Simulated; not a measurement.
# Ag2PdO2 (Immm): one cell, many starting occupations, part 4 of 4

DFT+U has many self-consistent solutions. How far apart do the states of Ag2PdO2 (Immm) lie when only the starting occupations change? Cell and atoms stay fixed.

DFT r²SCAN+U (U_eff = 3 eV on Pd d), plane waves, PAW.

### 5 Random orbitals: fully mixed, first filling

File input.yaml:

```yaml
crystal:
  lattice:
    - [-1.50401966, 2.27761949, 4.94884889]
    - [1.50401966, -2.27761949, 4.94884889]
    - [1.50401966, 2.27761949, -4.94884889]
  atoms:
    - { symbol: Ag, position: [0.35758, 0.35758, 0.0] }
    - { symbol: Ag, position: [0.64242, 0.64242, 0.0] }
    - { symbol: Pd, position: [0.0, 0.0, 0.0], spin: 2.0 }
    - { symbol: O, position: [0.8627, 0.3627, 0.5] }
    - { symbol: O, position: [0.1373, 0.6373, 0.5] }
basis:
  ecutwfc: 500
  ecutrho_ratio: 4
kpoints:
  mp_grid: { grid: [7, 7, 7] }
hamiltonian:
  xc: r2scan
  hubbard:
    sites:
      - { site: 2, l: d, u_eff: 3.0, starting_ns: [{ spin: up, occupation_matrix: s2up }, { spin: down, occupation_matrix: s2down }] }
    occupation_matrices:
      s2up:
        matrix:
          - [0.97, 0.0, 0.0, 0.0, 0.0]
          - [0.0, 0.97, 0.0, 0.0, 0.0]
          - [0.0, 0.0, 0.97, 0.0, 0.0]
          - [0.0, 0.0, 0.0, 0.97, 0.0]
          - [0.0, 0.0, 0.0, 0.0, 0.97]
      s2down:
        matrix:
          - [0.66962, 0.15039, -0.07606, -0.38705, -0.13009]
          - [0.15039, 0.89382, 0.06601, 0.19027, 0.05823]
          - [-0.07606, 0.06601, 0.06934, 0.01289, 0.18474]
          - [-0.38705, 0.19027, 0.01289, 0.45731, -0.19501]
          - [-0.13009, 0.05823, 0.18474, -0.19501, 0.8599]
    ns_hold: until_converged
scf:
  occupations: { method: gaussian, width: 0.05 }
  lower_state_search: "off"
  max_iter: 150
output:
  forces: true
  stress: true
  eigenvalues: true
  populations: true
  hubbard: { sites: [{ site: 2, l: d }] }
  write_density: true
  write_potential: true
  elf: true
  volumetric_format: npy
magnetization:
  spin_polarized: true
```

The typed matrices put 0.97 on the chosen orbitals and 0.02 on the others, and are held until the SCF converges, then released.

Launch:

```
dft run input.yaml --threads 4 --pin off --max-ram 6144MiB --backend cpu --events-out ev --progress --plain --runs-dir out
```

The program printed, shortened:

```text
Warning: crystal.symmetry: narrowed to the stabiliser of the occupation matrices — unitary ops 8 → 2; lowered by the specified shell (site 2, l: d); largest admitted image defect 4.4e-16, smallest excluded 3.8e-1 — at a splitting's scale: the group the occupation matrices' own texture admits
Warning: RAYON_NUM_THREADS=4 ignored (pool sized by the plan → 4); use --threads N
Ag: projections on atomic orbitals take those of the free atom [Ar 3d10] 4s2 4p6 4d10 5s1, of charge +0.00 (hamiltonian.pseudopotentials.projection_atoms); the dataset's partial waves leave at most 1.2e-5 of an orbital's norm unspanned inside its sphere
[...]
WARN: the starting moments were not kept: the SCF closed with an absolute magnetisation of 1.2e-5 μB, where they sum to 2 μB in size (1 site). That is at most 0.1 of that sum. Measured as dr2_m measures the in/out step, that magnetisation stands 6.9e-11 eV from none, at or under the [...]
  spilling = 0.005951 (of n_electrons = 68.000000)
--- Occupation matrices: 1 shell (run DFT+U table (all-electron-ortho-atomic); ε = 9.38e-4) ---
  Pd2 d_4D: site group D2h (mmm)
  Pd2 d_4D up     Tr n = 4.3795  λ = 0.489 0.907 0.991 0.996 0.997  [xz 1.00 B2g(1.00) | x2-y2 0.83 Ag(1.00) | z2 0.83 Ag(1.00) | 2× yz 0.50 B1g(0.50)]
  Pd2 d_4D dn     Tr n = 4.3795  λ = 0.489 0.907 0.991 0.996 0.997  [xz 1.00 B2g(1.00) | x2-y2 0.83 Ag(1.00) | z2 0.83 Ag(1.00) | 2× yz 0.50 B1g(0.50)]
  specified occupation → Pd2 d_4D up: matrix, ‖Δ‖_F = 0.4874, Tr Δ = +0.4705, displaced = 0.3095, d_λ = 0.4874; orbital distance = 0.0000
  specified occupation → Pd2 d_4D dn: matrix, ‖Δ‖_F = 1.3887, Tr Δ = -1.4295, displaced = 1.1719, d_λ = 1.0038; orbital distance = 1.4916
  Tr n, λ and their labels are of the run-group-symmetrised matrices; stabiliser: 16 of 16 elements of G0×{1,Θ} (closed), max defect 8.8e-6 at τ = 2.0e-4
```

It took 2.3 min on 4 threads of Arm Neoverse V1, shared host; peak memory 1.8 GiB.

Result: a gap on the mesh of 0.25 eV, pressure 1.8 GPa, no moment over 0.05 μB in any sphere, largest force component 0.50 eV/Å, 2 symmetry operations imposed. The program reports that the typed filling wasn't kept.

How the shells are filled (orbitals counted by the eigenvalues of the occupation matrices):

```tsv
shell	channel	electrons	over 0.8	0.2 to 0.8	under 0.2
Pd 4d (atom 3)	up	4.38	4	1	0
Pd 4d (atom 3)	down	4.38	4	1	0
```

The maps below are laid out on this run's own conventional cell (a, b, c = 3.008, 4.555, 9.898 Å).

Density in a lattice plane of the grid's cell (edges 3.01 and 9.90 Å, at 0.000 of the third edge), which holds Ag and Pd and O.

Ten even steps from '0' (0.06 e/Å³) to '9' (19.56 e/Å³):
```
42000002
00012100
00023200
00000000
00000000
31000001
96100016
53000003
00000000
00000000
00000000
53000003
96100016
31000001
00000000
00000000
00023200
00012100
42000002
75100015
```
Columns run along the first of these edges and rows up along the second, over one cell in 8 and 20 even steps from the bottom left corner. Atoms in the plane (fractional): Ag at (0.00, 0.36), Ag at (0.00, 0.64), Pd at (0.00, 0.00), O at (0.50, 0.86), O at (0.50, 0.14).

ELF in the same plane.

Values, 12 rows by 6 columns:
```
0.52 0.18 0.70 0.75 0.70 0.18
0.04 0.34 0.80 0.63 0.80 0.34
0.23 0.13 0.11 0.31 0.11 0.13
0.77 0.58 0.27 0.08 0.27 0.58
0.56 0.46 0.21 0.10 0.21 0.46
0.13 0.12 0.10 0.09 0.10 0.12
0.56 0.46 0.21 0.10 0.21 0.46
0.77 0.58 0.27 0.08 0.27 0.58
0.23 0.13 0.11 0.31 0.11 0.13
0.04 0.34 0.80 0.63 0.80 0.34
0.52 0.18 0.70 0.75 0.70 0.18
0.20 0.60 0.26 0.07 0.26 0.60
```
Columns run along the first of these edges and rows up along the second, over one cell in 6 and 12 even steps from the bottom left corner. Atoms in the plane (fractional): Ag at (0.00, 0.36), Ag at (0.00, 0.64), Pd at (0.00, 0.00), O at (0.50, 0.86), O at (0.50, 0.14).

Both are smooth fields of the valence electrons: close to the nuclei they are not physical.

Outside the cores ELF peaks at 0.85 in the shell around O, 0.6 Å from O; 0.82 on the O–Pd line, 0.7 Å from O.

### 6 Random orbitals: drawn by pairs, first filling

Edit input.yaml of step 5 so:

```diff
@@ -31,8 +31,8 @@
         matrix:
-          - [0.66962, 0.15039, -0.07606, -0.38705, -0.13009]
-          - [0.15039, 0.89382, 0.06601, 0.19027, 0.05823]
-          - [-0.07606, 0.06601, 0.06934, 0.01289, 0.18474]
-          - [-0.38705, 0.19027, 0.01289, 0.45731, -0.19501]
-          - [-0.13009, 0.05823, 0.18474, -0.19501, 0.8599]
-    ns_hold: until_converged
+          - [0.97, 0.0, 0.0, 0.0, 0.0]
+          - [0.0, 0.97, 0.0, 0.0, 0.0]
+          - [0.0, 0.0, 0.02, 0.0, 0.0]
+          - [0.0, 0.0, 0.0, 0.97, 0.0]
+          - [0.0, 0.0, 0.0, 0.0, 0.02]
+    ns_hold: { iters: 5 }
 scf:
@@ -47,6 +47,2 @@
   hubbard: { sites: [{ site: 2, l: d }] }
-  write_density: true
-  write_potential: true
-  elf: true
-  volumetric_format: npy
 magnetization:
```

The typed matrices put 0.97 on the chosen orbitals and 0.02 on the others, and are held for 5 cycles.

Launch:

```
dft run input.yaml --threads 4 --pin off --max-ram 6144MiB --backend cpu --events-out ev --progress --plain --runs-dir out
```

The program printed, shortened:

```text
Warning: RAYON_NUM_THREADS=4 ignored (pool sized by the plan → 4); use --threads N
[...]
Ag: projections on atomic orbitals take those of the free atom [Ar 3d10] 4s2 4p6 4d10 5s1, of charge +0.00 (hamiltonian.pseudopotentials.projection_atoms); the dataset's partial waves leave at most 1.2e-5 of an orbital's norm unspanned inside its sphere
Pd: projections on atomic orbitals take those of the free atom [Ar 3d10] 4s2 4p6 4d10, of charge +0.00 (hamiltonian.pseudopotentials.projection_atoms); the dataset's partial waves leave at most 1.0e-5 of an orbital's norm unspanned inside its sphere
[...]
WARN: the starting moments were not kept: the SCF closed with an absolute magnetisation of 1.3e-5 μB, where they sum to 2 μB in size (1 site). That is at most 0.1 of that sum. Measured as dr2_m measures the in/out step, that magnetisation stands 5.2e-11 eV from none, at or under the [...]
  Pd2 d_4D dn     Tr n = 4.3795  λ = 0.489 0.907 0.991 0.996 0.997  [xz 1.00 B2g(1.00) | x2-y2 0.83 Ag(1.00) | z2 0.83 Ag(1.00) | xy 1.00 B1g(1.00) | yz 1.00 B3g(1.00)]
  specified occupation → Pd2 d_4D up: matrix, ‖Δ‖_F = 0.4874, Tr Δ = +0.4705, displaced = 0.3095, d_λ = 0.4874; orbital distance = 0.0000
  specified occupation → Pd2 d_4D dn: matrix, ‖Δ‖_F = 1.4642, Tr Δ = -1.4295, displaced = 1.2595, d_λ = 1.0037; orbital distance = 2.0000
  Tr n, λ and their labels are of the run-group-symmetrised matrices; stabiliser: 16 of 16 elements of G0×{1,Θ} (closed), max defect 3.6e-6 at τ = 1.1e-4
```

It took 35 s on 4 threads of Arm Neoverse V1, shared host; peak memory 0.91 GiB.

End state: a gap on the mesh of 0.25 eV, pressure 1.8 GPa, no moment over 0.05 μB in any sphere, largest force component 0.50 eV/Å, 8 symmetry operations imposed. The program reports that the typed filling wasn't kept.

How the shells are filled (orbitals counted by the eigenvalues of the occupation matrices):

```tsv
shell	channel	electrons	over 0.8	0.2 to 0.8	under 0.2
Pd 4d (atom 3)	up	4.38	4	1	0
Pd 4d (atom 3)	down	4.38	4	1	0
```

### 7 From atoms, default search

File input.yaml:

```yaml
crystal:
  lattice:
    - [-1.50401966, 2.27761949, 4.94884889]
    - [1.50401966, -2.27761949, 4.94884889]
    - [1.50401966, 2.27761949, -4.94884889]
  atoms:
    - { symbol: Ag, position: [0.35758, 0.35758, 0.0] }
    - { symbol: Ag, position: [0.64242, 0.64242, 0.0] }
    - { symbol: Pd, position: [0.0, 0.0, 0.0], spin: 2.0 }
    - { symbol: O, position: [0.8627, 0.3627, 0.5] }
    - { symbol: O, position: [0.1373, 0.6373, 0.5] }
basis:
  ecutwfc: 500
  ecutrho_ratio: 4
kpoints:
  mp_grid: { grid: [7, 7, 7] }
hamiltonian:
  xc: r2scan
  hubbard: { sites: [{ site: 2, l: d, u_eff: 3.0 }] }
scf:
  occupations: { method: gaussian, width: 0.05 }
output:
  forces: true
  stress: true
  eigenvalues: true
  populations: true
  hubbard: { sites: [{ site: 2, l: d }] }
  write_density: true
  write_potential: true
  elf: true
  volumetric_format: npy
magnetization:
  spin_polarized: true
```

Launch:

```
dft run input.yaml --threads 4 --pin off --max-ram 6144MiB --backend cpu --events-out ev --progress --plain --runs-dir out
```

The program printed, shortened:

```text
Warning: RAYON_NUM_THREADS=4 ignored (pool sized by the plan → 4); use --threads N
Ag: projections on atomic orbitals take those of the free atom [Ar 3d10] 4s2 4p6 4d10 5s1, of charge +0.00 (hamiltonian.pseudopotentials.projection_atoms); the dataset's partial waves leave at most 1.2e-5 of an orbital's norm unspanned inside its sphere
Pd: projections on atomic orbitals take those of the free atom [Ar 3d10] 4s2 4p6 4d10, of charge +0.00 (hamiltonian.pseudopotentials.projection_atoms); the dataset's partial waves leave at most 1.0e-5 of an orbital's norm unspanned inside its sphere
[...]
WARN: the starting moments were not kept: the SCF closed with an absolute magnetisation of 6.4e-6 μB, where they sum to 2 μB in size (1 site). That is at most 0.1 of that sum. Measured as dr2_m measures the in/out step, that magnetisation stands 8.1e-12 eV from none, at or under the [...]
     3      O      6.9689     0.0000
     4      O      6.9689     0.0000
  spilling = 0.005951 (of n_electrons = 68.000000)
--- Occupation matrices: 1 shell (run DFT+U table (all-electron-ortho-atomic); ε = 4.14e-4) ---
  Pd2 d_4D: site group D2h (mmm)
  Pd2 d_4D up     Tr n = 4.3795  λ = 0.489 0.907 0.991 0.996 0.997  [xz 1.00 B2g(1.00) | x2-y2 0.83 Ag(1.00) | z2 0.83 Ag(1.00) | xy 1.00 B1g(1.00) | yz 1.00 B3g(1.00)]
  Pd2 d_4D dn     Tr n = 4.3795  λ = 0.489 0.907 0.991 0.996 0.997  [xz 1.00 B2g(1.00) | x2-y2 0.83 Ag(1.00) | z2 0.83 Ag(1.00) | xy 1.00 B1g(1.00) | yz 1.00 B3g(1.00)]
  Tr n, λ and their labels are of the run-group-symmetrised matrices; stabiliser: 16 of 16 elements of G0×{1,Θ} (closed), max defect 1.4e-6 at τ = 8.8e-5
```

It took 33 s on 4 threads of Arm Neoverse V1, shared host; peak memory 1.2 GiB.

It ends with a gap on the mesh of 0.25 eV, pressure 1.8 GPa, no moment over 0.05 μB in any sphere, largest force component 0.50 eV/Å, 8 symmetry operations imposed.

The shells' filling, with natural orbitals sorted by occupation:

```tsv
shell	channel	electrons	over 0.8	0.2 to 0.8	under 0.2
Pd 4d (atom 3)	up	4.38	4	1	0
Pd 4d (atom 3)	down	4.38	4	1	0
```

Axes a, b and c in the maps are those of this run's conventional cell (a, b, c = 3.008, 4.555, 9.898 Å).

Density in a lattice plane of the grid's cell (edges 3.01 and 9.90 Å, at 0.000 of the third edge), which holds Ag and Pd and O.

Values in e/Å³, 12 rows by 6 columns:
```
 1.96  0.82  1.26  2.62  1.26  0.82
 0.09  0.26  2.12  5.89  2.12  0.26
 0.48  0.29  0.18  0.22  0.18  0.29
16.88  7.00  0.58  0.14  0.58  7.00
 6.34  2.57  0.33  0.11  0.33  2.57
 0.22  0.17  0.09  0.06  0.09  0.17
 6.34  2.57  0.33  0.11  0.33  2.57
16.88  7.00  0.58  0.14  0.58  7.00
 0.48  0.29  0.18  0.22  0.18  0.29
 0.09  0.26  2.12  5.89  2.12  0.26
 1.96  0.82  1.26  2.62  1.26  0.82
13.76  8.41  0.72  0.21  0.72  8.41
```
Columns run along the first of these edges and rows up along the second, over one cell in 6 and 12 even steps from the bottom left corner. Atoms in the plane (fractional): Ag at (0.00, 0.36), Ag at (0.00, 0.64), Pd at (0.00, 0.00), O at (0.50, 0.86), O at (0.50, 0.14).

ELF in the same plane.

Values, 12 rows by 6 columns:
```
0.52 0.18 0.70 0.75 0.70 0.18
0.04 0.34 0.80 0.63 0.80 0.34
0.23 0.13 0.11 0.31 0.11 0.13
0.77 0.58 0.27 0.08 0.27 0.58
0.56 0.46 0.21 0.10 0.21 0.46
0.13 0.12 0.10 0.09 0.10 0.12
0.56 0.46 0.21 0.10 0.21 0.46
0.77 0.58 0.27 0.08 0.27 0.58
0.23 0.13 0.11 0.31 0.11 0.13
0.04 0.34 0.80 0.63 0.80 0.34
0.52 0.18 0.70 0.75 0.70 0.18
0.20 0.60 0.26 0.07 0.26 0.60
```
Columns run along the first of these edges and rows up along the second, over one cell in 6 and 12 even steps from the bottom left corner. Atoms in the plane (fractional): Ag at (0.00, 0.36), Ag at (0.00, 0.64), Pd at (0.00, 0.00), O at (0.50, 0.86), O at (0.50, 0.14).

Both are smooth fields of the valence electrons: close to the nuclei they are not physical.

Outside the cores ELF peaks at 0.85 in the shell around O, 0.6 Å from O; 0.82 on the O–Pd line, 0.7 Å from O.

### 8 All runs side by side

The summary covers parts 1 to 4.

Energies count from the lowest free state and have the smearing extrapolated to zero.

| start | energy (meV/atom) | gap (eV) | pressure (GPa) | largest moment (μB) | SCF cycles | time |
| --- | --- | --- | --- | --- | --- | --- |
| random orbitals: drawn by pairs, first filling | 0.0 | 0.25 | 1.8 | 0.00 | 24 | 35 s |
| from atoms, symmetry kept, no search | 0.0 | 0.25 | 1.8 | 0.00 | 19 | 31 s |
| natural orbitals of the symmetric run, filled by rank | 0.0 | 0.25 | 1.8 | 0.00 | 27 | 44 s |
| random orbitals: single harmonics, first filling | 0.0 | 0.25 | 1.8 | 0.00 | 30 | 46 s |
| from atoms, default search | 0.0 | 0.25 | 1.8 | 0.00 | 19 | 33 s |
| random orbitals: fully mixed, first filling | 0.0 | 0.25 | 1.8 | 0.00 | 34 | 2.3 min |

The 6 free runs end within about 1 meV/atom of each other. The run with the program's default settings reaches the lowest one found. The lowest state found need not be the ground state, and the geometry wasn't relaxed for any of them.
